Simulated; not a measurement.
**[Si5]2-: one molecule under many settings**

Aim: run [Si5]2- under a spread of inputs, and see what each costs and gives.

Computed with an electronic-structure code, Gaussian basis. Level: the settings change from run to run.

**1. The relaxed structure**

An earlier r2SCAN-D4/def2-SVPD relaxation fixed the geometry.

5 atoms, charge -2, spin multiplicity 1.

Atoms are counted from 1 here; the program's logs count them from 0.

Bond lengths: Si1–Si2 2.389 Å, Si1–Si3 2.389 Å, Si1–Si4 2.389 Å, Si2–Si3 2.559 Å, Si2–Si4 2.559 Å, Si2–Si5 2.389 Å, Si3–Si4 2.559 Å, Si3–Si5 2.389 Å, Si4–Si5 2.389 Å. Angles: Si2–Si1–Si3 64.8°, Si2–Si1–Si4 64.8°, Si3–Si1–Si4 64.8°, Si1–Si2–Si3 57.6°, Si1–Si2–Si4 57.6°, Si1–Si2–Si5 103.6°, Si3–Si2–Si4 60.0°, Si3–Si2–Si5 57.6°, Si4–Si2–Si5 57.6°, Si1–Si3–Si2 57.6°, Si1–Si3–Si4 57.6°, Si1–Si3–Si5 103.6°, Si2–Si3–Si4 60.0°, Si2–Si3–Si5 57.6°, Si4–Si3–Si5 57.6°, Si1–Si4–Si2 57.6°, Si1–Si4–Si3 57.6°, Si1–Si4–Si5 103.6° and more.

**2. PBE/cc-pVDZ**

Set apart from the defaults: coordinates scaled by 0.92, the search for lower states set to light.

File in.yaml:

```yaml
crystal:
  periodic: [false, false, false]
  atoms:
    - {symbol: Si, position_ang: [-0.171849, -1.274303, 1.153116]}
    - {symbol: Si, position_ang: [-0.982380, 0.699478, 0.626684]}
    - {symbol: Si, position_ang: [-0.313325, -0.863891, -1.001294]}
    - {symbol: Si, position_ang: [1.295991, 0.164432, 0.374675]}
    - {symbol: Si, position_ang: [0.171554, 1.274275, -1.153191]}
basis:
  gaussian: {orbitals: cc-pVDZ}
total_charge: -2
hamiltonian: {xc: {name: PBE}}
scf: {lower_state_search: light}
```

Command:

```console
dft run in.yaml --threads 4 --pin off --events-out ev --progress --plain --max-ram 3916MiB
```

Log:

```text
Functional definition: PBE
  name "PBE"
  cite "Perdew, Burke & Ernzerhof, Phys. Rev. Lett. 77, 3865 (1996) doi:10.1103/PhysRevLett.77.3865"
  parent pbe
  parameter kappa = 0.804
  parameter beta = 0.06672455060314922
  exchange = pbe_x(kappa = kappa, mu = beta*pi^2/3)
  correlation = pbe_c(beta = beta)
1190 factors; their error is unknown
mean field evaluation 1: about -39364.9057 eV, gradient 1.0e1 eV
mean field evaluation 2: about -39364.0838 eV, gradient 1.8e1 eV
mean field evaluation 4: about -39365.2806 eV, gradient 3.0e-1 eV
mean field evaluation 8: about -39365.2631 eV, gradient 7.6e-3 eV
mean field -39365.26306002 eV, -1446.6467347221 hartree, gradient 2.4e-5 eV, S^2 0.000000; 0 other end points of the search recorded, 0 dependent functions left out
reference -39365.26308404 eV, -1446.6467356047 hartree; 36, 36 occupied and 54, 54 virtual orbitals, 1190 factors
Total energy: -39365.26308404 eV, -1446.6467356047 hartree
```

Run time: 0.95 s. Hardware: 4 threads of Arm Neoverse V2, shared host.

**3. revPBE0/def2-SVP**

Set apart from the defaults: charge -3, multiplicity 2, atoms shaken by 0.15 Å, high accuracy.

File in.yaml:

```yaml
crystal:
  periodic: [false, false, false]
  atoms:
    - {symbol: Si, position_ang: [-0.077530, -1.262696, 1.013135]}
    - {symbol: Si, position_ang: [-1.104306, 0.713063, 0.787966]}
    - {symbol: Si, position_ang: [-0.350306, -0.915007, -1.127244]}
    - {symbol: Si, position_ang: [1.614460, 0.278608, 0.148374]}
    - {symbol: Si, position_ang: [0.217994, 1.285827, -1.573493]}
basis:
  gaussian: {orbitals: def2-SVP}
total_charge: -3
magnetization: {spin_polarized: true, initial_magnetization: 1}
hamiltonian: {xc: {name: revPBE0}}
accuracy: high
scf: {omitted_lower_state_checks: [starts]}
output: {forces: true}
```

Same command.

Log (excerpt; [...] marks lines left out):

```text
Functional definition: revPBE0
  name "revPBE0"
  cite "Zhang & Yang, Phys. Rev. Lett. 80, 890 (1998) doi:10.1103/PhysRevLett.80.890"
  cite "Adamo & Barone, J. Chem. Phys. 110, 6158 (1999) doi:10.1063/1.478522"
  cite "Perdew, Burke & Ernzerhof, Phys. Rev. Lett. 77, 3865 (1996) doi:10.1103/PhysRevLett.77.3865"
[...]
1755 factors; integrals over basis functions are off by at most 3.7e-9 eV
[...]
mean field -39356.93006908 eV, -1446.3405029535 hartree, gradient 7.3e-8 eV, S^2 0.765438; 0 other end points of the search recorded, 0 dependent functions left out
[...]
reference -39356.93007115 eV, -1446.3405030295 hartree; 37, 36 occupied and 53, 54 virtual orbitals, 1755 factors
Total energy: -39356.93007115 eV, -1446.3405030295 hartree
Atom 0 at    -0.077530    -1.262696     1.013135 Å, force     1.492039    -2.686138     2.629704 eV/Å
Atom 1 at    -1.104306     0.713063     0.787966 Å, force     0.210061     1.898920    -1.042977 eV/Å
Atom 2 at    -0.350306    -0.915007    -1.127244 Å, force    -1.269142    -0.457785    -2.351329 eV/Å
Atom 3 at     1.614460     0.278608     0.148374 Å, force    -0.573604     0.648115     0.618080 eV/Å
Atom 4 at     0.217994     1.285827    -1.573493 Å, force     0.140647     0.596889     0.146522 eV/Å
Dipole moment:     0.029557    -0.142920    -0.028994 e Å
Checks for a lower state left out: starts
```

Run time: 13 s. Hardware: 4 threads of Arm Neoverse V2, shared host.

Largest force 4.044 eV/Å, ⟨S²⟩ 0.765.

**4. wB97X/def2-TZVP**

This run has multiplicity 3, atoms shaken by 0.15 Å.

File in.yaml:

```yaml
crystal:
  periodic: [false, false, false]
  atoms:
    - {symbol: Si, position_ang: [-0.026743, -1.463167, 1.375415]}
    - {symbol: Si, position_ang: [-0.885968, 1.105082, 0.581708]}
    - {symbol: Si, position_ang: [-0.505738, -0.891594, -1.295604]}
    - {symbol: Si, position_ang: [1.508443, 0.224752, 0.267512]}
    - {symbol: Si, position_ang: [0.166388, 1.471676, -1.359923]}
basis:
  gaussian: {orbitals: def2-TZVP}
total_charge: -2
magnetization: {spin_polarized: true, initial_magnetization: 2}
hamiltonian: {xc: {name: wB97X}}
output: {forces: true}
```

Same command.

Log (excerpt; [...] marks lines left out):

```text
Functional definition: wB97X
  name "wB97X"
  cite "Chai & Head-Gordon, J. Chem. Phys. 128, 084106 (2008) doi:10.1063/1.2834918"
  cite "Becke, J. Chem. Phys. 107, 8554 (1997) doi:10.1063/1.475007"
[...]
  # The coefficients of nought are those of the uniform gas.
[...]
      + exact_x_lr(omega)
[...]
      + integral(e_c_pw_opposite_spin*poly(b97_u_opposite, 1, cos1, cos2, cos3, cos4))
1260 factors; their error is unknown
260 factors; integrals over basis functions are off by at most 1.2e-5 eV
[...]
mean field -39382.81856540 eV, -1447.2918876454 hartree, gradient 7.8e-6 eV, S^2 2.039101; 6 other end points of the search recorded, 0 dependent functions left out
[...]
reference -39382.81854233 eV, -1447.2918867976 hartree; 37, 35 occupied and 148, 150 virtual orbitals, 1260 factors
Total energy: -39382.81854233 eV, -1447.2918867976 hartree
Atom 0 at    -0.026743    -1.463167     1.375415 Å, force     0.212037     1.491409    -0.959943 eV/Å
Atom 1 at    -0.885968     1.105082     0.581708 Å, force     0.585239    -1.180585     0.362363 eV/Å
Atom 2 at    -0.505738    -0.891594    -1.295604 Å, force     0.929318     0.365362     1.197892 eV/Å
Atom 3 at     1.508443     0.224752     0.267512 Å, force    -1.952605    -0.973962    -0.298481 eV/Å
Atom 4 at     0.166388     1.471676    -1.359923 Å, force     0.226010     0.297777    -0.301830 eV/Å
Dipole moment:     0.032567     0.233735    -0.004774 e Å
```

It took 59 s on 4 threads of Arm Neoverse V2, shared host; peak memory 1.3 GiB.

Largest force 2.202 eV/Å, ⟨S²⟩ 2.039.

**5. SVWN5/cc-pVTZ-DK**

Set apart from the defaults: charge -1, multiplicity 2, atoms shaken by 0.15 Å, a grid of angular degree 11, relativity set to scalar, the search for lower states set to full.

File in.yaml:

```yaml
crystal:
  periodic: [false, false, false]
  atoms:
    - {symbol: Si, position_ang: [-0.305640, -1.018319, 1.107883]}
    - {symbol: Si, position_ang: [-1.031903, 0.862355, 0.548263]}
    - {symbol: Si, position_ang: [-0.558455, -0.685440, -0.902226]}
    - {symbol: Si, position_ang: [1.195613, 0.255641, 0.297765]}
    - {symbol: Si, position_ang: [0.272806, 1.422586, -1.217273]}
basis:
  gaussian: {orbitals: cc-pVTZ-DK, final_grid: {core_spheres: 5, valence_spheres: 4, degree: 11}}
total_charge: -1
magnetization: {spin_polarized: true, initial_magnetization: 1}
hamiltonian: {xc: {name: SVWN5}, pseudopotentials: {relativity: scalar}}
scf: {lower_state_search: full}
```

The command is unchanged.

Log (excerpt; [...] marks lines left out):

```text
Functional definition: SVWN5
  name "SVWN5"
  cite "Dirac, Proc. Camb. Phil. Soc. 26, 376 (1930) doi:10.1017/S0305004100016108"
  cite "Slater, Phys. Rev. 81, 385 (1951) doi:10.1103/PhysRev.81.385"
  cite "Vosko, Wilk & Nusair, Can. J. Phys. 58, 1200 (1980) doi:10.1139/p80-159"
[...]
1345 factors; their error is unknown
[...]
mean field -39313.99642578 eV, -1444.7627206634 hartree, gradient 2.2e-6 eV, S^2 0.751662; 10 other end points of the search recorded, 0 dependent functions left out
reference -39313.99643313 eV, -1444.7627209338 hartree; 36, 35 occupied and 134, 135 virtual orbitals, 1345 factors
Total energy: -39313.99643313 eV, -1444.7627209338 hartree
Relativity: scalar
```

It took 13 s on 4 threads of Arm Neoverse V2, shared host; peak memory 0.56 GiB.

⟨S²⟩ 0.752.

**6. The runs in one table**

```csv
level,charge,multiplicity,geometry,functions,energy (eV),time
PBE/cc-pVDZ,-2,1,scaled,90,-39365.263,0.95 s
revPBE0/def2-SVP,-3,2,shaken,90,-39356.930,13 s
wB97X/def2-TZVP,-2,3,shaken,185,-39382.819,59 s
SVWN5/cc-pVTZ-DK,-1,2,shaken,170,-39313.996,13 s
```

**7. Summary of results**

| quantity | value |
| --- | --- |
| runs | 4 |
| quickest | PBE/cc-pVDZ, 0.95 s |
| slowest | wB97X/def2-TZVP, 59 s |

The runs differ in state or geometry as well as level, so their energies can't be set against each other. wB97X/def2-TZVP took 62 times as long as PBE/cc-pVDZ. The jobs differ in tasks and options as well as level.

A small anion of this charge may not be bound in the gas phase; the finite basis can hold electrons that would leave.
